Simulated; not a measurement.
# C4H3F3O2: single points with varied inputs, part 2 of 2

Gaussian basis; the settings change from run to run. The steps go on from the part before.

**6. B2GP-PLYP/cc-pVDZ**

File in.yaml:

```yaml
crystal:
  periodic: [false, false, false]
  atoms:
    - {symbol: O, position_ang: [-1.507704, -1.231132, -0.168669]}
    - {symbol: C, position_ang: [-0.554922, -0.646777, 0.282754]}
    - {symbol: C, position_ang: [0.217677, 0.390786, -0.377038]}
    - {symbol: C, position_ang: [-0.123780, 0.769610, -1.617963]}
    - {symbol: O, position_ang: [0.471694, 1.695228, -2.357757]}
    - {symbol: C, position_ang: [-0.059155, -0.997790, 1.707523]}
    - {symbol: F, position_ang: [1.213582, -1.418725, 1.664598]}
    - {symbol: F, position_ang: [-0.093063, 0.089988, 2.491495]}
    - {symbol: F, position_ang: [-0.791698, -1.939657, 2.268523]}
    - {symbol: H, position_ang: [1.055938, 0.839156, 0.145261]}
    - {symbol: H, position_ang: [-0.964996, 0.310045, -2.126086]}
    - {symbol: H, position_ang: [1.213629, 2.083969, -1.878640]}
basis:
  gaussian: {orbitals: cc-pVDZ}
hamiltonian: {xc: {name: B2GP-PLYP}}
output: {forces: true}
```

On the command line:

```console
> dft run in.yaml --threads 2 --pin off --events-out ev --progress --plain --max-ram 32768MiB --backend cpu
```

Log, shortened:

```text
Functional definition: B2GP-PLYP
  name "B2GP-PLYP"
  cite "Karton, Tarnopolsky, Lamère, Schatz & Martin, J. Phys. Chem. A 112, 12868 (2008) doi:10.1021/jp801805p"
  cite "Becke, Phys. Rev. A 38, 3098 (1988) doi:10.1103/PhysRevA.38.3098"
  cite "Lee, Yang & Parr, Phys. Rev. B 37, 785 (1988) doi:10.1103/PhysRevB.37.785"
[...]
1297 factors; integrals over basis functions are off by at most 8.0e-4 eV
[...]
mean field -16408.19389495 eV, -602.9900037662 hartree, gradient 2.5e-6 eV, S^2 0.000000; 0 other end points of the search recorded, 0 dependent functions left out
9 core orbitals not correlated: weight in the atoms' cores, before any rotation towards them, 1.000 or more for the frozen orbitals, at most 0.000 for the correlated occupied ones
reference -16408.19398903 eV, -602.9900072234 hartree; 26, 26 occupied and 106, 106 virtual orbitals, 1297 factors
[...]
Atom 2 at     0.217677     0.390786    -0.377038 Å, force     0.158980    -0.044040     0.333827 eV/Å
Atom 3 at    -0.123780     0.769610    -1.617963 Å, force    -0.054510     0.042675    -0.166568 eV/Å
Atom 4 at     0.471694     1.695228    -2.357757 Å, force     0.024778     0.294149    -0.498018 eV/Å
Atom 5 at    -0.059155    -0.997790     1.707523 Å, force    -0.065812     0.140890    -0.359201 eV/Å
Atom 6 at     1.213582    -1.418725     1.664598 Å, force     0.297412    -0.071140    -0.027150 eV/Å
Atom 7 at    -0.093063     0.089988     2.491495 Å, force     0.007161     0.264109     0.156545 eV/Å
Atom 8 at    -0.791698    -1.939657     2.268523 Å, force    -0.246321    -0.291520     0.142302 eV/Å
Atom 9 at     1.055938     0.839156     0.145261 Å, force     0.174951     0.098566     0.100068 eV/Å
Atom 10 at    -0.964996     0.310045    -2.126086 Å, force    -0.172002    -0.092783    -0.104052 eV/Å
Atom 11 at     1.213629     2.083969    -1.878640 Å, force     0.087154    -0.002199     0.143476 eV/Å
Dipole moment:     0.460973     0.582968    -0.327030 e Å
```

Run time: 12 s. Hardware: 2 threads of AMD EPYC 7R13, shared host; peak memory 0.56 GiB.

Largest force 0.996 eV/Å, dipole 3.90 D.

**7. wB97M-V/x2c-TZVPPall**

Options: charge +1, multiplicity 2, restricted open-shell orbitals, atoms shaken by 0.08 Å, high accuracy.

File in.yaml:

```yaml
crystal:
  periodic: [false, false, false]
  atoms:
    - {symbol: O, position_ang: [-1.493966, -1.217764, -0.220892]}
    - {symbol: C, position_ang: [-0.578446, -0.705544, 0.484611]}
    - {symbol: C, position_ang: [0.146317, 0.388199, -0.417232]}
    - {symbol: C, position_ang: [-0.286583, 0.683520, -1.606850]}
    - {symbol: O, position_ang: [0.523936, 1.713092, -2.241681]}
    - {symbol: C, position_ang: [-0.063549, -0.966224, 1.649503]}
    - {symbol: F, position_ang: [1.337494, -1.550847, 1.735289]}
    - {symbol: F, position_ang: [-0.138502, 0.108730, 2.514861]}
    - {symbol: F, position_ang: [-0.646284, -2.079529, 2.152709]}
    - {symbol: H, position_ang: [1.157658, 1.044924, 0.115131]}
    - {symbol: H, position_ang: [-0.850965, 0.241108, -2.086808]}
    - {symbol: H, position_ang: [1.358521, 2.233143, -1.860582]}
basis:
  gaussian: {orbitals: x2c-TZVPPall}
total_charge: 1
magnetization: {spin_polarized: false, initial_magnetization: 1}
hamiltonian: {xc: {name: wB97M-V}}
accuracy: high
```

On the command line:

```console
> dft run in.yaml --threads 2 --pin off --events-out ev --progress --plain --max-ram 32768MiB --backend cuda --devices 0, --max-vram 18GiB
```

Log, shortened:

```text
Functional definition: wB97M-V
  name "wB97M-V"
  cite "Mardirossian & Head-Gordon, J. Chem. Phys. 144, 214110 (2016) doi:10.1063/1.4952647"
  cite "Becke, J. Chem. Phys. 107, 8554 (1997) doi:10.1063/1.475007"
  cite "Vydrov & Van Voorhis, J. Chem. Phys. 133, 244103 (2010) doi:10.1063/1.3521275"
  # Of w^i u^j: cxij and so on, Table III.
[...]
  gx(w, u) = 1 - cx + cx01*u + cx10*w
  gss(w, u) = css00 + css04*u^4 + css10*w + css20*w^2 + css43*w^4*u^3
  gos(w, u) = cos00 + cos10*w + (cos20 + cos21*u)*w^2 + (cos60 + cos61*u)*w^6
[...]
      + integral(e_c_pw_mod_opposite_spin*gos(b97_w_opposite, b97_u_opposite)) + vv10(b, c)
5704 factors; integrals over basis functions are off by at most 4.1e-8 eV
536 factors; integrals over basis functions are off by at most 1.9e-9 eV
[...]
mean field -16439.28270066 eV, -604.1324963034 hartree, gradient 6.9e-8 eV, S^2 0.750000; 2 other end points of the search recorded, 0 dependent functions left out
reference -16439.28270504 eV, -604.1324964641 hartree; 35, 34 occupied and 286, 287 virtual orbitals, 5704 factors
Total energy: -16439.28270504 eV, -604.1324964641 hartree
Relativity: scalar
```

Run time: 26 s. Hardware: 1 × H100 (card shared with other runs) with 2 threads of AMD EPYC 7R13, shared host; peak host memory 2.1 GiB.

**8. PBE0-DH/x2c-TZVPPall**

File in.yaml:

```yaml
crystal:
  periodic: [false, false, false]
  atoms:
    - {symbol: O, position_ang: [-1.507704, -1.231132, -0.168669]}
    - {symbol: C, position_ang: [-0.554922, -0.646777, 0.282754]}
    - {symbol: C, position_ang: [0.217677, 0.390786, -0.377038]}
    - {symbol: C, position_ang: [-0.123780, 0.769610, -1.617963]}
    - {symbol: O, position_ang: [0.471694, 1.695228, -2.357757]}
    - {symbol: C, position_ang: [-0.059155, -0.997790, 1.707523]}
    - {symbol: F, position_ang: [1.213582, -1.418725, 1.664598]}
    - {symbol: F, position_ang: [-0.093063, 0.089988, 2.491495]}
    - {symbol: F, position_ang: [-0.791698, -1.939657, 2.268523]}
    - {symbol: H, position_ang: [1.055938, 0.839156, 0.145261]}
    - {symbol: H, position_ang: [-0.964996, 0.310045, -2.126086]}
    - {symbol: H, position_ang: [1.213629, 2.083969, -1.878640]}
basis:
  gaussian: {orbitals: x2c-TZVPPall}
hamiltonian: {xc: {name: PBE0-DH}}
```

Launched as before.

Log, shortened:

```text
Functional definition: PBE0-DH
  name "PBE0-DH"
  cite "Brémond & Adamo, J. Chem. Phys. 135, 024106 (2011) doi:10.1063/1.3604569"
  cite "Perdew, Burke & Ernzerhof, Phys. Rev. Lett. 77, 3865 (1996) doi:10.1103/PhysRevLett.77.3865"
[...]
2072 factors; integrals over basis functions are off by at most 8.3e-4 eV
[...]
mean field -16434.82714891 eV, -603.9687577967 hartree, gradient 8.4e-6 eV, S^2 0.000000; 0 other end points of the search recorded, 0 dependent functions left out
9 core orbitals not correlated: weight in the atoms' cores, before any rotation towards them, 1.000 or more for the frozen orbitals, at most 0.000 for the correlated occupied ones
reference -16434.82716556 eV, -603.9687584085 hartree; 26, 26 occupied and 286, 286 virtual orbitals, 2072 factors
second order -60.26173765 eV of doubles, -0.00000000 eV of singles
Total energy: -16442.35988277 eV, -604.2455806600 hartree
Relativity: scalar
```

It took 8 s on 1 × H100 (card shared with other runs) with 2 threads of AMD EPYC 7R13, shared host; peak host memory 1.4 GiB.

**9. RPBE/x2c-TZVPPall**

Options: D3(BJ) dispersion, the search for lower states set to full.

in.yaml: that of step 8 with these lines changed.

```diff
@@ -17,2 +17,4 @@
   gaussian: {orbitals: x2c-TZVPPall}
-hamiltonian: {xc: {name: PBE0-DH}}
+hamiltonian: {xc: {name: RPBE}, dispersion: d3bj}
+scf: {lower_state_search: full}
+output: {forces: true}
```

Same command.

Log, shortened:

```text
Functional definition: RPBE
  name "RPBE"
  cite "Hammer, Hansen & Nørskov, Phys. Rev. B 59, 7413 (1999) doi:10.1103/PhysRevB.59.7413"
  cite "Perdew, Burke & Ernzerhof, Phys. Rev. Lett. 77, 3865 (1996) doi:10.1103/PhysRevLett.77.3865"
[...]
1667 factors; their error is unknown
[...]
mean field -16458.71743373 eV, -604.8467095701 hartree, gradient 3.4e-5 eV, S^2 0.000000; 0 other end points of the search recorded, 0 dependent functions left out
[...]
reference -16458.71746901 eV, -604.8467108667 hartree; 35, 35 occupied and 286, 286 virtual orbitals, 1667 factors
Total energy: -16459.96477785 eV, -604.8925486212 hartree
Relativity: scalar
Atom 0 at    -1.507704    -1.231132    -0.168669 Å, force    -1.286103    -0.758905    -0.665081 eV/Å
Atom 1 at    -0.554922    -0.646777     0.282754 Å, force     0.827117     0.523849     0.362901 eV/Å
Atom 2 at     0.217677     0.390786    -0.377038 Å, force     0.200525    -0.066870     0.443076 eV/Å
Atom 3 at    -0.123780     0.769610    -1.617963 Å, force    -0.360445    -0.277310    -0.070915 eV/Å
Atom 4 at     0.471694     1.695228    -2.357757 Å, force     0.038671     0.504523    -0.861332 eV/Å
Atom 5 at    -0.059155    -0.997790     1.707523 Å, force    -0.206001     0.188581    -0.665101 eV/Å
Atom 6 at     1.213582    -1.418725     1.664598 Å, force     1.248174    -0.422303    -0.078816 eV/Å
Atom 7 at    -0.093063     0.089988     2.491495 Å, force    -0.058348     1.085429     0.747969 eV/Å
Atom 8 at    -0.791698    -1.939657     2.268523 Å, force    -0.746390    -0.937026     0.530033 eV/Å
Atom 9 at     1.055938     0.839156     0.145261 Å, force     0.160861     0.091919     0.088718 eV/Å
Atom 10 at    -0.964996     0.310045    -2.126086 Å, force    -0.161155    -0.084456    -0.102370 eV/Å
Atom 11 at     1.213629     2.083969    -1.878640 Å, force     0.343094     0.152571     0.270919 eV/Å
Dipole moment:     0.497726     0.622887    -0.341468 e Å
```

Wall time 8 s (1 × H100 (card shared with other runs) with 2 threads of AMD EPYC 7R13, shared host); peak host memory 0.85 GiB.

Largest force 1.635 eV/Å, dipole 4.17 D.

**10. CCSD(T)/aug-cc-pVDZ**

Set apart from the defaults: high accuracy.

in.yaml: that of step 9 with these lines changed.

```diff
@@ -16,5 +16,5 @@
 basis:
-  gaussian: {orbitals: x2c-TZVPPall}
-hamiltonian: {xc: {name: RPBE}, dispersion: d3bj}
-scf: {lower_state_search: full}
-output: {forces: true}
+  gaussian: {orbitals: aug-cc-pVDZ}
+hamiltonian: {xc: {name: HF}}
+correlation: {method: ccsd_t}
+accuracy: high
```

Same command.

Log, shortened:

```text
Functional definition: HF
  name "HF"
  cite "Fock, Z. Phys. 61, 126 (1930) doi:10.1007/BF01340294"
  parent pbe
[...]
4710 factors; integrals over basis functions are off by at most 4.1e-9 eV
[...]
mean field -16362.88674873 eV, -601.3249968528 hartree, gradient 2.3e-8 eV, S^2 0.000000; 0 other end points of the search recorded, 0 dependent functions left out
9 core orbitals not correlated: weight in the atoms' cores, before any rotation towards them, 1.000 or more for the frozen orbitals, at most 0.000 for the correlated occupied ones
reference -16362.88674873 eV, -601.3249968528 hartree; 26, 26 occupied and 199, 199 virtual orbitals, 4710 factors
second order -41.45634646 eV of doubles, -0.00000000 eV of singles
cycle   1  -40.94862391 eV  change    5.1e-1 eV  update   1.6e-1
[...]
cycle  22  -42.21783346 eV  change    6.1e-9 eV  update   3.4e-9
perturbative correction -1.46940641 eV, -0.0539996897 hartree
Total energy: -16406.57398861 eV, -602.9304733060 hartree
```

Run time: 16 s. Hardware: 1 × H100 (card shared with other runs) with 2 threads of AMD EPYC 7R13, shared host; peak host memory 1.8 GiB.

T1 0.016.

**11. All runs side by side**

```csv
level,charge,multiplicity,geometry,functions,energy (eV),time
B97M-V/6-31G*,0,1,relaxed,141,-16436.570,52 s
LC-wPBE/cc-pVTZ,0,3,shaken,312,-16428.009,6.5 s
LC-wPBE/6-31G,-1,2,shaken,87,-16423.032,4.2 s
r2SCAN50/ANO-RCC-VTZP,0,1,relaxed,312,-16447.958,5.5 s
B2GP-PLYP/cc-pVDZ,0,1,relaxed,141,-16424.327,12 s
wB97M-V/x2c-TZVPPall,1,2,shaken,321,-16439.283,26 s
PBE0-DH/x2c-TZVPPall,0,1,relaxed,321,-16442.360,8 s
RPBE/x2c-TZVPPall,0,1,relaxed,321,-16459.965,8 s
CCSD(T)/aug-cc-pVDZ,0,1,relaxed,234,-16406.574,16 s
```

**12. Outcome**

This closing draws on all 2 parts.

| quantity | value |
| --- | --- |
| runs | 9 |
| quickest | LC-wPBE/6-31G, 4.2 s |
| slowest | B97M-V/6-31G*, 52 s |
| spread of total energies, same state and geometry | 53.4 eV |
| dipole, same state and geometry | 3.90 to 4.17 D |

**Reading.** Run time spans a factor of 12, from LC-wPBE/6-31G to B97M-V/6-31G*. The jobs differ in tasks and options as well as level. Total energies at one charge and spin differ by 53 eV between levels, so only differences within one level mean anything. At the PBE0-D4/def2-TZVP geometry and in the same state, runs without warnings or point charges leave forces up to 1.63 eV/Å (RPBE/x2c-TZVPPall). At that geometry and state the dipole changes by 7 % between the lowest and highest value.
